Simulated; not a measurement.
**Sb2Pd (Pa-3): relaxation of cell and ions in Python**

What cell does Sb2Pd (Pa-3) relax to? Wanted for Sb2Pd (Pa-3): a relaxation of cell and ions.

All numbers are computed with an electronic-structure code through its Python package. Level of theory: DFT r2SCAN, plane waves, PAW.

### 1 Starting point

Symmetry: Pa-3, No. 205, cubic system. The conventional cell has a = 6.458 Å, b = 6.458 Å, c = 6.458 Å, α = 90.00°, β = 90.00°, γ = 90.00°. Sb (site symmetry 3) is surrounded by 3 Pd at 2.67 Å and 1 Sb at 2.89 Å. Around Pd (site symmetry -3) lie 6 Sb at 2.67 Å.

No structure file is read: the coordinates are typed or built in the script.

### 2 The script

vcrelax_sb2pd.py reads:

```python
# -*- coding: utf-8 -*-
"""Relax cell and ions of Sb2Pd."""

from collections import Counter
import json

import dft as az
from ase import Atoms
from ase.io import write
import matplotlib.pyplot as plt
import numpy as np
from pymatgen.core import Structure

def edges_and_angles(cell):
    cell = np.asarray(cell)
    a, b, c = np.linalg.norm(cell, axis=1)
    cosines = cell[1] @ cell[2] / (b * c), cell[0] @ cell[2] / (a * c), cell[0] @ cell[1] / (a * b)
    return (a, b, c, *np.degrees(np.arccos(cosines)))

xtal = (
    az.Lattice.of((6.4584, 0.0, 0.0), (0.0, 6.4584, 0.0), (0.0, 0.0, 6.4584))
    .atom("Sb", (0.371, 0.371, 0.371))
    .atom("Sb", (0.129, 0.629, 0.871))
    .atom("Sb", (0.871, 0.129, 0.629))
    .atom("Sb", (0.629, 0.871, 0.129))
    .atom("Sb", (0.629, 0.629, 0.629))
    .atom("Sb", (0.871, 0.371, 0.129))
    .atom("Sb", (0.129, 0.871, 0.371))
    .atom("Sb", (0.371, 0.129, 0.871))
    .atom("Pd", (0.0, 0.0, 0.0))
    .atom("Pd", (0.5, 0.0, 0.5))
    .atom("Pd", (0.5, 0.5, 0.0))
    .atom("Pd", (0.0, 0.5, 0.5))
)

# only the volume may change
calculation = (
    xtal.calculation()
    .functional("r2scan")
    .basis(600)
    .kpoints(5)
    .occupations("Fermi-Dirac", width=0.1)
    .relax(force_tolerance=0.03, max_steps=40, fix_cell=["shape"])
    .density_of_states(energy_step=0.2, nscf_kmesh_spacing=0.14)
    .band_table()
)
res = calculation.run(events_out="sb2pd.ndjson")
with open("sb2pd.ndjson") as stream:
    events = [json.loads(line) for line in stream]
steps = [e["data"] for e in events if e["event"] == "relax_step"]
summary = res.report
for s in steps:
    flag = "" if s["accepted"] else "  (rejected)"
    print("step %2d  E = %.5f eV  largest force component = %.4f eV/A%s" % (s["step"], s["lagrangian_ev"], s["allowed_force_max_ev_ang"], flag))

first, last = steps[0], steps[-1]
symbols = [site.symbol for site in res.lattice.sites]
print(f"energy gained {first['lagrangian_ev'] - last['lagrangian_ev']:.4f} eV in {len(steps) - 1} steps")
for label, vectors in (("before", first["cell_ang"]), ("after", res.lattice.cell_ang)):
    print(label, "a b c (A) {:.4f} {:.4f} {:.4f}  angles {:.2f} {:.2f} {:.2f}".format(*edges_and_angles(vectors)), f" V = {abs(np.linalg.det(vectors)):.3f} A^3")
print("final stress xx yy zz (GPa, compression positive):", np.round(np.diag(summary["stress_gpa"]), 3) + 0.0)

fig, (top, bottom) = plt.subplots(2, 1, sharex=True, figsize=(4.5, 4))
top.plot([s["lagrangian_ev"] - last["lagrangian_ev"] for s in steps], "o-")
top.set_ylabel("E - E(final) (eV)")
bottom.semilogy([max(s["allowed_force_max_ev_ang"], 1e-6) for s in steps], "s-")
bottom.set(xlabel="step", ylabel="largest force (eV/A)")
fig.tight_layout()
fig.savefig("relax.png", dpi=100)

print("atom   start x y z (A)              end x y z (A)")
for symbol, a, b in zip(symbols, first["positions_ang"], last["positions_ang"]):
    print(f"{symbol:3s}", " ".join(f"{v:8.4f}" for v in a), "  ", " ".join(f"{v:8.4f}" for v in b))

relaxed = Atoms(symbols, positions=[site.position_ang for site in res.lattice.sites], cell=res.lattice.cell_ang, pbc=True)
write("relaxed.vasp", relaxed, format="vasp")

n_atoms = len(summary["lattice"]["sites"])
print("F =", round(summary["free_energy_ev"], 4), "eV for", n_atoms, "atoms")
print("E(sigma -> 0) =", round(summary["energy_sigma0_ev"], 4), "eV, TS =", round(summary["entropy_ts_ev"], 5), "eV")
print("closed by", summary["closed_by"], "after", summary["n_iterations"], "iterations")

dos = res.density_of_states()
energy = np.asarray(dos.energies_ev) - dos.fermi_ev
top = min(levels[-1] for levels in summary["eigenvalues_ev"]) - dos.fermi_ev  # the computed bands end here
total = np.asarray(dos.spin_summed_g_bin_mean_per_ev)
print("E - E_F (eV)   states/eV")
for e in np.arange(-10, min(8, top), 1.0):
    print(f"{e:8.1f} {np.interp(e, energy, total):12.3f}")

final = Structure(res.lattice.cell_ang, [s.symbol for s in res.lattice.sites], [s.position_frac for s in res.lattice.sites])
# shortest distances, periodic images included
shortest = {}
for site, neighbours in zip(final, final.get_all_neighbors(5.0)):
    for other in neighbours:
        pair = "-".join(sorted((site.specie.symbol, other.specie.symbol)))
        shortest[pair] = min(shortest.get(pair, 9e9), other.nn_distance)
for pair, distance in sorted(shortest.items(), key=lambda item: item[1]):
    print(f"shortest {pair:6s} {distance:.4f} A")
```

### 3 What the engine is handed

The engine receives this input:

```yaml
crystal:
  lattice:
    - [6.4584, 0.0, 0.0]
    - [0.0, 6.4584, 0.0]
    - [0.0, 0.0, 6.4584]
  atoms:
    - { symbol: Sb, position: [0.371, 0.371, 0.371] }
    - { symbol: Sb, position: [0.129, 0.629, 0.871] }
    - { symbol: Sb, position: [0.871, 0.129, 0.629] }
    - { symbol: Sb, position: [0.629, 0.871, 0.129] }
    - { symbol: Sb, position: [0.629, 0.629, 0.629] }
    - { symbol: Sb, position: [0.871, 0.371, 0.129] }
    - { symbol: Sb, position: [0.129, 0.871, 0.371] }
    - { symbol: Sb, position: [0.371, 0.129, 0.871] }
    - { symbol: Pd, position: [0.0, 0.0, 0.0] }
    - { symbol: Pd, position: [0.5, 0.0, 0.5] }
    - { symbol: Pd, position: [0.5, 0.5, 0.0] }
    - { symbol: Pd, position: [0.0, 0.5, 0.5] }
basis:
  ecutwfc: 600.0
kpoints:
  mp_grid:
    grid: [5, 5, 5]
hamiltonian:
  xc: r2scan
scf:
  occupations:
    method: fermi_dirac
    width: 0.1
relax:
  f_tol: 0.03
  max_steps: 40
  cell:
    fix: [shape]
output:
  dos:
    de: 0.2
    nscf_kmesh:
      kspacing: 0.14
  eigenvalues: true
```

### 4 Launch

Started as:

```console
$ python vcrelax_sb2pd.py
```

Output:

```text
step  1  E = -79940.06143 eV  largest force component = 0.2003 eV/A
step  2  E = -79939.64388 eV  largest force component = 0.7516 eV/A  (rejected)
step  3  E = -79940.18092 eV  largest force component = 0.0368 eV/A
step  4  E = -79940.18439 eV  largest force component = 0.0061 eV/A
step  5  E = -79940.18450 eV  largest force component = 0.0002 eV/A
step  6  E = -79940.18555 eV  largest force component = 0.0002 eV/A
energy gained 0.1241 eV in 5 steps
before a b c (A) 6.4584 6.4584 6.4584  angles 90.00 90.00 90.00  V = 269.386 A^3
after a b c (A) 6.5254 6.5254 6.5254  angles 90.00 90.00 90.00  V = 277.854 A^3
final stress xx yy zz (GPa, compression positive): [0.003 0.003 0.003]
atom   start x y z (A)              end x y z (A)
Sb    2.3961   2.3961   2.3961      2.4408   2.4408   2.4408
Sb    0.8331   4.0623   5.6253      0.8219   4.0846   5.7035
Sb    5.6253   0.8331   4.0623      5.7035   0.8219   4.0846
Sb    4.0623   5.6253   0.8331      4.0846   5.7035   0.8219
Sb    4.0623   4.0623   4.0623      4.0846   4.0846   4.0846
Sb    5.6253   2.3961   0.8331      5.7035   2.4408   0.8219
Sb    0.8331   5.6253   2.3961      0.8219   5.7035   2.4408
Sb    2.3961   0.8331   5.6253      2.4408   0.8219   5.7035
Pd    0.0000   0.0000   0.0000      0.0000  -0.0000   0.0000
Pd    3.2292   0.0000   3.2292      3.2627  -0.0000   3.2627
Pd    3.2292   3.2292   0.0000      3.2627   3.2627   0.0000
Pd    0.0000   3.2292   3.2292      0.0000   3.2627   3.2627
F = -79940.1855 eV for 12 atoms
E(sigma -> 0) = -79940.1271 eV, TS = 0.11691 eV
closed by deck_thresholds after 6 iterations
E - E_F (eV)   states/eV
   -10.0        0.073
    -9.0       11.229
    -8.0        0.591
    -7.0        0.000
    -6.0        0.000
    -5.0       15.577
    -4.0       16.520
    -3.0       10.147
    -2.0        8.396
    -1.0        6.151
     0.0        2.744
     1.0        4.911
     2.0        5.961
     3.0        4.711
     4.0        5.425
     5.0        0.000
     6.0        8.068
     7.0        6.590
shortest Pd-Sb  2.7034 A
shortest Sb-Sb  2.8472 A
shortest Pd-Pd  4.6141 A
```

Run time: 8.2 min. Hardware: 1 thread of Arm Neoverse V1, shared host; peak memory 1.6 GiB.

It wrote relaxed.vasp:

```text
Sb Pd
 1.0000000000000000
     6.5253741058505002   -0.0000000000000000    0.0000000000000000
    -0.0000000000000000    6.5253741058505002    0.0000000000000000
     0.0000000000000000    0.0000000000000000    6.5253741058505002
 Sb  Pd
   8   4
Cartesian
  2.4407711163997119  2.4407711163997119  2.4407711163997119
  0.8219159365255382  4.0846029894507891  5.7034581693249624
  5.7034581693249624  0.8219159365255382  4.0846029894507891
  4.0846029894507891  5.7034581693249624  0.8219159365255382
  4.0846029894507891  4.0846029894507891  4.0846029894507891
  5.7034581693249624  2.4407711163997119  0.8219159365255382
  0.8219159365255382  5.7034581693249624  2.4407711163997119
  2.4407711163997119  0.8219159365255382  5.7034581693249624
  0.0000000000000000 -0.0000000000000000  0.0000000000000000
  3.2626870529252501 -0.0000000000000000  3.2626870529252501
  3.2626870529252501  3.2626870529252501  0.0000000000000000
  0.0000000000000000  3.2626870529252501  3.2626870529252501
```

### 5 The run's own record

The report of the run holds:

```csv
item,value
SCF cycles in all,45
k-points solved,11
plane waves,9171
bands,116
valence electrons,192
free energy (eV),-79940.18555
Fermi level (eV),12.910
"lowest empty less highest filled level on the mesh, by band count (eV)",-0.242
pressure (GPa; positive when compressed),0.00
```

### 6 Path of the relaxation

Relaxation path:

| step | energy from step 1 (eV/cell) | largest force component (eV/Å) | pressure (GPa) | volume (Å³) |
| --- | --- | --- | --- | --- |
| 1 | 0.0000 | 0.2003 | 3.00 | 269.39 |
| 2 | 0.4176 | 0.7516 | -2.09 | 289.20 |
| 3 | -0.1195 | 0.0368 | -0.51 | 279.24 |
| 4 | -0.1230 | 0.0061 | -0.08 | 278.07 |
| 5 | -0.1231 | 0.0002 | 0.00 | 277.85 |
| 6 | -0.1241 | 0.0002 | 0.00 | 277.85 |

Step 1 is the start. Step 6 repeats the geometry before it on a plane-wave basis chosen anew for that cell, so its energy need not be comparable with the rows above. Step 2 was tried and not accepted.

|  | before | after | change |
| --- | --- | --- | --- |
| a (Å) | 6.458 | 6.525 | +1.0 % |
| b (Å) | 6.458 | 6.525 | +1.0 % |
| c (Å) | 6.458 | 6.525 | +1.0 % |
| volume (Å³/atom) | 22.45 | 23.15 | +3.1 % |
| shortest distance (Å) | 2.670 | 2.703 | +1.2 % |
| space group (0.01 Å) | Pa-3 | Pa-3 | same |

Forces and stress were held to the start's 24 operations: a distortion of lower symmetry was not tested.

### 7 Density of states

From dos.tsv among the run's results, states per cell in windows of 2 eV from the Fermi level (on a coarse mesh the curve is spiky, and it ends where the bands solved end):

```csv
from,to,states
-10,-8,7.83
-8,-6,0.17
-6,-4,20.23
-4,-2,31.12
-2,0,12.72
0,2,9.36
2,4,12.27
4,6,5.68
6,8,12.61
```

### 8 What came out

| quantity | value |
| --- | --- |
| free energy | -79940.1855 eV (-6661.6821 eV/atom) |
| moves of the relaxation | 3 |
| energy gained (ahead of the last change of basis) | 10.3 meV/atom |
| last largest force component | 0.0002 eV/Å |
| relaxed conventional cell | a = 6.525 Å, b = 6.525 Å, c = 6.525 Å, α = 90.00°, β = 90.00°, γ = 90.00° |
| space group at the end | Pa-3 |

What this shows: Over 3 moves the cell grew by 3.1 % in volume, and the space group stayed Pa-3. Caveats:
- A total without «per atom» is that of the cell as typed.
- Energies along a relaxation are free energies. Rows at an unchanged volume are solved on a plane-wave basis chosen afresh for that cell, so the energy jumps there and such rows are no steps of the walk.
- The computed bands are complete only to about 7.2 eV above the Fermi level; beyond that the density of states is undercounted.
